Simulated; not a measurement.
# Ionisation of Sr: one atom, several choices of relativity

How much does the choice of relativity matter for taking an electron from Sr? Both Sr ([Kr] 5s2) and Sr⁺ ([Kr] 5s1) are run for each choice.

Program: a radial shooting solver on a logarithmic mesh, Libxc functionals. Level of theory: Kohn-Sham, PBEsol, spin-unpolarised, spherical densities. These are calculated values, not measurements, unless marked.

2 further runs of the same task are left out: 2 set aside as unsound or not needed.

### 1 What is computed

| Item | Value |
| --- | --- |
| element | strontium (Z = 38) |
| charge | 0 |
| electrons | 38 |
| configuration | [Kr] 5s2 |
| ion | Sr⁺, [Kr] 5s1 |
| choices | non-relativistic; scalar-relativistic; Dirac, 2j+1 shares; scalar-relativistic, finite nucleus; Dirac, 2j+1 shares, finite nucleus; Dirac, c × 2; Dirac, c × 0.75; Dirac, c × 0.85 |

Outer shells as boxes (Hund's rule):

Sr
```
[Kr] core
5s [↑↓]
```

Sr⁺
```
[Kr] core
5s [↑ ]
```

### 2 non-relativistic: Sr

The run's settings:

```text
Z 38
configuration [Kr] 5s2
relativity non-relativistic
functional pbe_sol,pbe_sol
spin unpolarised
nucleus point
```

### 3 non-relativistic: Sr⁺

The run's settings:

```text
Z 38
configuration [Kr] 5s1
relativity non-relativistic
functional pbe_sol,pbe_sol
spin unpolarised
nucleus point
```

### 4 scalar-relativistic: Sr

The run's settings:

```text
Z 38
configuration [Kr] 5s2
relativity scalar-relativistic
functional pbe_sol,pbe_sol
spin unpolarised
nucleus point
c 137.035999084
```

### 5 scalar-relativistic: Sr⁺

Settings, as their differences from step 4:

```diff
@@ -1,3 +1,3 @@
 Z 38
-configuration [Kr] 5s2
+configuration [Kr] 5s1
 relativity scalar-relativistic
```

### 6 Dirac, 2j+1 shares: Sr

The run's settings:

```text
Z 38
configuration [Kr] 5s2
relativity Dirac
functional pbe_sol,pbe_sol
spin unpolarised
j_filling average
nucleus point
c 137.035999084
```

### 7 Dirac, 2j+1 shares: Sr⁺

Settings, as their differences from step 6:

```diff
@@ -1,3 +1,3 @@
 Z 38
-configuration [Kr] 5s2
+configuration [Kr] 5s1
 relativity Dirac
```

### 8 scalar-relativistic, finite nucleus: Sr

The run's settings:

```text
Z 38
configuration [Kr] 5s2
relativity scalar-relativistic
functional pbe_sol,pbe_sol
spin unpolarised
nucleus finite rms 4.224 fm
c 137.035999084
```

### 9 scalar-relativistic, finite nucleus: Sr⁺

Settings, as their differences from step 8:

```diff
@@ -1,3 +1,3 @@
 Z 38
-configuration [Kr] 5s2
+configuration [Kr] 5s1
 relativity scalar-relativistic
```

### 10 Dirac, 2j+1 shares, finite nucleus: Sr

The run's settings:

```text
Z 38
configuration [Kr] 5s2
relativity Dirac
functional pbe_sol,pbe_sol
spin unpolarised
j_filling average
nucleus finite rms 4.224 fm
c 137.035999084
```

### 11 Dirac, 2j+1 shares, finite nucleus: Sr⁺

Settings, as their differences from step 10:

```diff
@@ -1,3 +1,3 @@
 Z 38
-configuration [Kr] 5s2
+configuration [Kr] 5s1
 relativity Dirac
```

### 12 Dirac, c × 2: Sr

The run's settings:

```text
Z 38
configuration [Kr] 5s2
relativity Dirac
functional pbe_sol,pbe_sol
spin unpolarised
j_filling average
nucleus point
c 274.072
```

### 13 Dirac, c × 2: Sr⁺

Settings, as their differences from step 12:

```diff
@@ -1,3 +1,3 @@
 Z 38
-configuration [Kr] 5s2
+configuration [Kr] 5s1
 relativity Dirac
```

### 14 Dirac, c × 0.75: Sr

The run's settings:

```text
Z 38
configuration [Kr] 5s2
relativity Dirac
functional pbe_sol,pbe_sol
spin unpolarised
j_filling average
nucleus point
c 102.777
```

### 15 Dirac, c × 0.75: Sr⁺

Settings, as their differences from step 14:

```diff
@@ -1,3 +1,3 @@
 Z 38
-configuration [Kr] 5s2
+configuration [Kr] 5s1
 relativity Dirac
```

### 16 Dirac, c × 0.85: Sr

The run's settings:

```text
Z 38
configuration [Kr] 5s2
relativity Dirac
functional pbe_sol,pbe_sol
spin unpolarised
j_filling average
nucleus point
c 116.4806
```

### 17 Dirac, c × 0.85: Sr⁺

Settings, as their differences from step 16:

```diff
@@ -1,3 +1,3 @@
 Z 38
-configuration [Kr] 5s2
+configuration [Kr] 5s1
 relativity Dirac
```

**Question.** What will these runs give? Wanted: for each run, relativity; E(Sr); Δ-SCF; −ε(HOMO); <r> HOMO; error.

**Answer**, as computed:

```csv
relativity,E(Sr) (hartree),Δ-SCF (eV),−ε(HOMO) (eV),<r> HOMO (bohr),error (eV)
non-relativistic,-3131.10303,5.811,3.487,4.381,+0.12
scalar-relativistic,-3177.57490,5.896,3.536,4.315,+0.20
"Dirac, 2j+1 shares",-3177.87921,5.896,3.536,4.316,+0.20
"scalar-relativistic, finite nucleus",-3177.54333,5.896,3.536,4.315,+0.20
"Dirac, 2j+1 shares, finite nucleus",-3177.84760,5.896,3.536,4.316,+0.20
"Dirac, c × 2",-3142.46731,5.832,3.499,4.365,+0.14
"Dirac, c × 0.75",-3216.89046,5.968,3.578,4.262,+0.27
"Dirac, c × 0.85",-3196.83527,5.931,3.556,4.289,+0.24
```

In words: The NIST Atomic Spectra Database lists 5.695 eV (measured). Nearest is non-relativistic (+0.12 eV off), farthest scalar-relativistic (+0.20 eV). A non-relativistic run comes nearest only by cancelling errors. Runs with a scaled speed of light are not ranked. The ionisation energies span 0.16 eV, the total energies of Sr 2334 eV (scaled speeds of light included): most of the change in the total cancels in the difference. From the non-relativistic level to Dirac, 2j+1 shares, finite nucleus the 1s level goes from -15601.4 to -15919.5 eV and the ionisation energy moves by +0.08 eV. Levels marked c × scale the speed of light and are no model of nature. Spin polarisation and multiplet splitting of open shells are left out at every level.

**Sources of the measured values.**

NIST Atomic Spectra Database reports: ionisation energy of Sr 5.69487 eV.

Cost: 16 timed runs behind this needed 0.07 to 0.11 s of wall time each (median 0.1 s), on one thread (processor not recorded).
